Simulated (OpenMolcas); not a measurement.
# A workflow on AlBH2OF2 (SMILES O[B](F)[AlH][F]), part 3 of 3

OpenMolcas 26.06. The steps go on from the part before.

## (6) The energy along one coordinate at MC-PDFT[tPBE](2,2)/ANO-RCC-VDZP (DKH2, RICD fitting) (run 5)

Contents of step5.inp:

```
>>> COPY $CurrDir/step2.RasOrb $Project.RasOrb
>>> ForEach K in (1, 2, 3, 4, 5, 6, 7, 8, 9)

&GATEWAY
 Coord=$CurrDir/point$K.xyz
 Basis=ANO-RCC-VDZP
 Group=NoSym
 RICD

&SEWARD

&RASSCF
 FileOrb=$Project.RasOrb
 Spin=1
 Nactel=2 0 0
 Inactive=22
 Ras2=2
 OrbListing=Nothing
 OrbAppear=Compact

&MCPDFT
 KSDFT=T:PBE
>>> EndDo
```

Run with:

```console
$ export MOLCAS_MEM=1860
$ pymolcas step5.inp > step5.log
```

Standard output:

```text
--- Start Module: gateway ---

                                              &GATEWAY

                       available to each process: 1.9 GB of memory, 1 thread

++    Symmetry information:
      ---------------------

                    Character Table for C1

                             E
                    a        1  x, y, xy, Rz, z, xz, Ry, yz, Rx, I
--

++    Basis set information:
      ----------------------

      Basis set label: O.ANO-RCC...3S2P1D.

      Electronic valence basis set:
      ------------------
      Associated Effective Charge   8.000000 au
      Associated Actual Charge      8.000000 au
      Nuclear Model: Point charge

      Shell  nPrim  nBasis  Cartesian Spherical Contaminant
         s      14       3        X
         p       9       2        X
         d       4       1                 X

      Basis set label: B.ANO-RCC...3S2P1D.

      Electronic valence basis set:
      ------------------
      Associated Effective Charge   5.000000 au
      Associated Actual Charge      5.000000 au
      Nuclear Model: Point charge

      Shell  nPrim  nBasis  Cartesian Spherical Contaminant
         s      14       3        X
         p       9       2        X
         d       5       1                 X

      Basis set label: F.ANO-RCC...3S2P1D.

      Electronic valence basis set:
      ------------------
      Associated Effective Charge   9.000000 au
      Associated Actual Charge      9.000000 au
      Nuclear Model: Point charge

      Shell  nPrim  nBasis  Cartesian Spherical Contaminant
         s      14       3        X
         p       9       2        X
         d       4       1                 X

      Basis set label: AL.ANO-RCC...4S3P1D.

      Electronic valence basis set:
      ------------------
      Associated Effective Charge  13.000000 au
      Associated Actual Charge     13.000000 au
      Nuclear Model: Point charge

      Shell  nPrim  nBasis  Cartesian Spherical Contaminant
         s      17       4        X
         p      12       3        X
         d       5       1                 X

      Basis set label: F.ANO-RCC...3S2P1D.

      Electronic valence basis set:
      ------------------
      Associated Effective Charge   9.000000 au
      Associated Actual Charge      9.000000 au
      Nuclear Model: Point charge

      Shell  nPrim  nBasis  Cartesian Spherical Contaminant
         s      14       3        X
         p       9       2        X
         d       4       1                 X

      Basis set label: H.ANO-RCC...2S1P.

      Electronic valence basis set:
      ------------------
      Associated Effective Charge   1.000000 au
      Associated Actual Charge      1.000000 au
      Nuclear Model: Point charge

      Shell  nPrim  nBasis  Cartesian Spherical Contaminant
         s       8       2        X
         p       4       1        X
--

++    Molecular structure info:
      -------------------------

                    ************************************************
                    **** Cartesian Coordinates / bohr, angstrom ****
                    ************************************************

     Center  Label                x              y              z                     x              y              z
        1      O1               0.997713      -0.531039       3.319463              0.527967      -0.281014       1.756584
        2      B2               1.091254      -1.493099       0.957494              0.577467      -0.790114       0.506684
        3      F3               2.212491      -3.448372       0.745497              1.170800      -1.824800       0.394500
        4      AL4             -0.653530       0.353541      -2.219514             -0.345833       0.187086      -1.174516
        5      F5              -2.054195       3.020890      -1.342114             -1.087033       1.598586      -0.710216
        6      H6               0.086487       1.035166       3.425287              0.045767       0.547786       1.812584
        7      H7              -0.820015      -0.364177      -5.113062             -0.433933      -0.192714      -2.705716

                    ***************************************
                    *    InterNuclear Distances / bohr    *
                    ***************************************

               1 O1            2 B2            3 F3            4 AL4           5 F5            6 H6
    1 O1       0.000000
    2 B2       2.552098        0.000000
    3 F3       4.075760        2.263892        0.000000
    4 AL4      5.847165        4.067890        5.608913        0.000000
    5 F5       6.607620        5.963065        8.025838        3.137904        0.000000
    6 H6       1.815084        3.673103        5.639440        5.733761        5.590504        0.000000
    7 H7       8.627830        6.463673        7.282243        2.985877        5.215547        8.699616

               7 H7
    7 H7       0.000000

                    *******************************************
                    *    InterNuclear Distances / angstrom    *
                    *******************************************

[... 170 lines left out ...]
      Convergence after 16 iterations
[... 12 lines left out ...]
      conf/sym  11     Coeff  Weight
[... 14 lines left out ...]
      RASSCF energy for state  1                   -542.46220416
[... 42 lines left out ...]
      Dipole Moment (debye):
[... 114 lines left out ...]
      Wave function energy weight                0.00
[... 296 lines left out ...]
      Nuclear repulsion energy =  190.09314216
[... 89 lines left out ...]
      printout of CI-coefficients larger than  0.05 for root  1
[... 9 lines left out ...]
      *                                                    Final results                                                     *
[... 19 lines left out ...]
::    RASSCF root number  1 Total energy:   -542.48286645
[... 88 lines left out ...]
      Spin density orbitals for root   1 are written to the SPDORB.1 file
[... 117 lines left out ...]
      Total MCPDFT energy for state   1                                  -543.88114828
[... 312 lines left out ...]
      Convergence after 13 iterations
[... 12 lines left out ...]
      conf/sym  11     Coeff  Weight
[... 14 lines left out ...]
      RASSCF energy for state  1                   -542.47413975
[... 42 lines left out ...]
      Dipole Moment (debye):
[... 114 lines left out ...]
      Wave function energy weight                0.00
[... 288 lines left out ...]
      Nuclear repulsion energy =  182.14732137
[... 89 lines left out ...]
      printout of CI-coefficients larger than  0.05 for root  1
[... 9 lines left out ...]
      *                                                    Final results                                                     *
[... 19 lines left out ...]
::    RASSCF root number  1 Total energy:   -542.44112159
[... 88 lines left out ...]
      Spin density orbitals for root   1 are written to the SPDORB.1 file
[... 117 lines left out ...]
      Total MCPDFT energy for state   1                                  -543.84060278
[... 305 lines left out ...]
      Convergence after 13 iterations
[... 12 lines left out ...]
      conf/sym  11     Coeff  Weight
[... 14 lines left out ...]
      RASSCF energy for state  1                   -542.39139525
[... 42 lines left out ...]
      Dipole Moment (debye):
[... 115 lines left out ...]
      Wave function energy weight                0.00
[... 289 lines left out ...]
      Nuclear repulsion energy =  171.99314074
[... 89 lines left out ...]
      printout of CI-coefficients larger than  0.05 for root  1
[... 9 lines left out ...]
      *                                                    Final results                                                     *
[... 19 lines left out ...]
::    RASSCF root number  1 Total energy:   -542.33913039
[... 89 lines left out ...]
      Spin density orbitals for root   1 are written to the SPDORB.1 file
[... 117 lines left out ...]
      Total MCPDFT energy for state   1                                  -543.73993191
[... 305 lines left out ...]
      Convergence after 24 iterations
[... 12 lines left out ...]
      conf/sym  11     Coeff  Weight
[... 14 lines left out ...]
      RASSCF energy for state  1                   -542.29577103
[... 42 lines left out ...]
      Dipole Moment (debye):
[... 115 lines left out ...]
      Wave function energy weight                0.00
[... 288 lines left out ...]
      Nuclear repulsion energy =  161.80043645
[... 89 lines left out ...]
      printout of CI-coefficients larger than  0.05 for root  1
[... 9 lines left out ...]
      *                                                    Final results                                                     *
[... 19 lines left out ...]
::    RASSCF root number  1 Total energy:   -542.26961565
[... 89 lines left out ...]
      Spin density orbitals for root   1 are written to the SPDORB.1 file
[... 117 lines left out ...]
      Total MCPDFT energy for state   1                                  -543.63375004
[... 305 lines left out ...]
      Convergence after 22 iterations
[... 12 lines left out ...]
      conf/sym  11     Coeff  Weight
[... 14 lines left out ...]
      RASSCF energy for state  1                   -542.26165129
[... 42 lines left out ...]
      Dipole Moment (debye):
[... 26 lines left out ...]
      Total       -0.5049   0.0278  -0.0086   0.8994  -0.6109   0.3565  -0.1593
--

      Natural Bond Order analysis for root number:  1

++    Natural Bond Order analysis
      ---------------------------
      Based on LoProp computed density
      -------------------------------------------------------------------------------------
      Atom A       Atom B       Bond Order
        B2           AL4            0.794
      -------------------------------------------------------------------------------------
      NBO located      1.588 electrons involved in    1 bonds.
      NBO located      0.998 non-bonded electrons on atom O1
      NBO located      0.993 non-bonded electrons on atom B2
      NBO located      1.000 non-bonded electrons on atom F3
      NBO located      1.000 non-bonded electrons on atom F3
      NBO located      1.017 non-bonded electrons on atom F3
      NBO located      0.974 non-bonded electrons on atom AL4
      NBO located      1.001 non-bonded electrons on atom AL4
      NBO located      0.997 non-bonded electrons on atom AL4
      NBO located      1.000 non-bonded electrons on atom AL4
      NBO located      0.999 non-bonded electrons on atom AL4
      NBO located      1.000 non-bonded electrons on atom F5
      NBO located      0.998 non-bonded electrons on atom F5
      NBO located      1.009 non-bonded electrons on atom F5
      The remaining    9.969 electrons are to be considered as diffuse
--

--

      Average orbitals are written to the RASORB file
      Natural orbitals for root   1 are written to the RASORB.1 file
      Spin density orbitals for root   1 are written to the SPDORB.1 file

--- Stop Module: rasscf /rc=_RC_ALL_IS_WELL_ ---
--- Module rasscf spent 2 seconds ---

--- Start Module: mcpdft ---

                                              &MCPDFT

                       available to each process: 1.9 GB of memory, 1 thread

 ###############################################################################
 ###    WARNING: Deprecation warning: KSDF should be replaced                ###
 ###    with FUNC keyword                                                    ###
 ###############################################################################

++    Wave function specifications:
      -----------------------------

      Number of closed shell electrons          44
      Number of electrons in active shells       2
      Max number of holes in RAS1 space          0
      Max nr of electrons in RAS3 space          0
      Number of inactive orbitals               22
      Number of active orbitals                  2
      Number of secondary orbitals              60
      Spin quantum number                      0.0
      State symmetry                             1
      Number of CSFs                             3
      Number of RASSCF root(s) available         1
--

++    Orbital specifications:
      -----------------------

      Symmetry species                           1
                                                 a
      Frozen orbitals                            0
      Inactive orbitals                         22
      Active orbitals                            2
      RAS1 orbitals                              0
      RAS2 orbitals                              2
      RAS3 orbitals                              0
      Secondary orbitals                        60
      Deleted orbitals                           0
      Number of basis functions                 84
--

++    MCPDFT specifications:
      ----------------------

      Cholesky decomposition                     On
      Type of calculation                        MC-PDFT
      On-Top Functional                          T:PBE
      Exchange scaling factor                    1.00
      Correlation scaling factor                 1.00
      Wave function energy weight                0.00
--

      Numerical integration parameters
      --------------------------------
      Radial quadrature type:                         MHL
      Size of radial grid:                            75
      Lebedev angular grid:                           29
      Angular grid pruned with the crowding factor:  3.00E+00
                                 and fading factor:  6.00E+00
      Screening threshold for integral computation:   1.00E-11
      Radial quadrature accuracy:                     1.00E-25
      Maximum batch size:                             128
      AO values are stored on disk

++    DFT functional specifications:
      ------------------------------
      Using Libxc version: 6.2.2
      Please cite the following reference:
      S. Lehtola, C. Steigemann, M. J.T. Oliveira, and M. A.L. Marques.,  SoftwareX 7, 1–5 (2018) doi:10.1016/j.softx.2017.11.002

      * Perdew, Burke & Ernzerhof
        - J. P. Perdew, K. Burke, and M. Ernzerhof.,  Phys. Rev. Lett. 77, 3865 (1996) doi:10.1103/PhysRevLett.77.3865
        - J. P. Perdew, K. Burke, and M. Ernzerhof.,  Phys. Rev. Lett. 78, 1396 (1997) doi:10.1103/PhysRevLett.78.1396
      * Perdew, Burke & Ernzerhof
        - J. P. Perdew, K. Burke, and M. Ernzerhof.,  Phys. Rev. Lett. 77, 3865 (1996) doi:10.1103/PhysRevLett.77.3865
        - J. P. Perdew, K. Burke, and M. Ernzerhof.,  Phys. Rev. Lett. 78, 1396 (1997) doi:10.1103/PhysRevLett.78.1396
--
   File JOBOLD not found -- use JOBIPH.
      The MO-coefficients are taken from the file:
      JOBIPH
 Reference MC-SCF energies taken from JOBIPH

++    MC-PDFT RESULTS, STATE 0001
      ---------------------------

      MCSCF reference energy                                             -542.26165129

      Integrated total density:                                                 46.000
      Integrated alpha density before functional transformation:                23.000
      Integrated  beta density before functional transformation:                23.000
      Integrated alpha density  after functional transformation:                23.981
      Integrated  beta density  after functional transformation:                22.019
      Integrated alpha tau     before functional transformation:                 0.000
      Integrated  beta tau     before functional transformation:                 0.000
      Integrated alpha tau      after functional transformation:                 0.000
      Integrated  beta tau      after functional transformation:                 0.000
      NOTE:
      Densities after transformation are intermediate quantities
      and should not be interpreted as real spin densities

      Exchange energy scaling factor                                          1.000000
      Correlation energy scaling factor                                       1.000000

      Integrated alpha exchange energy                                      -26.145125
      Integrated beta  exchange energy                                      -24.960264
      Integrated  correlation   energy                                       -1.535806

      Nuclear Repulsion energy                                            155.93506676
      CASSCF contribution energy                                         -490.97051289
      On-top energy                                                       -52.64119566

      Total MCPDFT energy for state   1                                  -543.61170855
--

::    MCPDFT root number  1 Total energy:   -543.61170855

--- Stop Module: mcpdft /rc=_RC_ALL_IS_WELL_ ---

>>> END FOREACH

.##################.
.# Happy landing! #.
.##################.

    Timing: Wall=53.58 User=49.40 System=3.97
```

It took 54 s on 1 thread of Intel Xeon 6975P-C (Granite Rapids), shared host; peak memory 0.082 GiB.

The scan, from its lowest point:

```
F3–B2 (Å)  energy (kJ/mol)
    1.198             56.5
    1.331              0.0
    1.464             21.3
    1.663            106.5
    1.929            235.2
    2.262            370.8
    2.661            503.9
    3.193            649.5
    3.992            707.4
```

## (7) Outcome

What follows sums up all 3 parts.

| quantity | value |
| --- | --- |
| run 1, HF/ANO-RCC-MB: total energy | -542.14027 Eh |
| run 1, HF/ANO-RCC-MB: dipole moment | 1.57 D |
| run 1, HF/ANO-RCC-MB: HOMO energy | -11.78 eV |
| run 1, HF/ANO-RCC-MB: LUMO energy | 0.19 eV |
| run 1, HF/ANO-RCC-MB: HOMO–LUMO gap | 11.97 eV |
| run 2, CASSCF(2,2)/ANO-RCC-VDZP: total energy | -542.48286 Eh |
| run 2, CASSCF(2,2)/ANO-RCC-VDZP: dipole moment (CASSCF density) | 0.86 D |
| run 3, CASPT2(2,2)/ANO-RCC-VDZP: lowest energy of the scan | -543.17890 Eh |
| run 4, SC-NEVPT2(2,2)/ANO-RCC-VDZP: lowest energy of the scan | -543.17691 Eh |
| run 5, MC-PDFT[tPBE](2,2)/ANO-RCC-VDZP: lowest energy of the scan | -543.88115 Eh |

What this shows: Mulliken charges (run 1, HF/ANO-RCC-MB) run from -0.69 on O1 to +1.03 on Al4; they depend strongly on the basis. Mulliken charges (run 2, CASSCF(2,2)/ANO-RCC-VDZP) run from -0.66 on F5 to +0.66 on Al4.
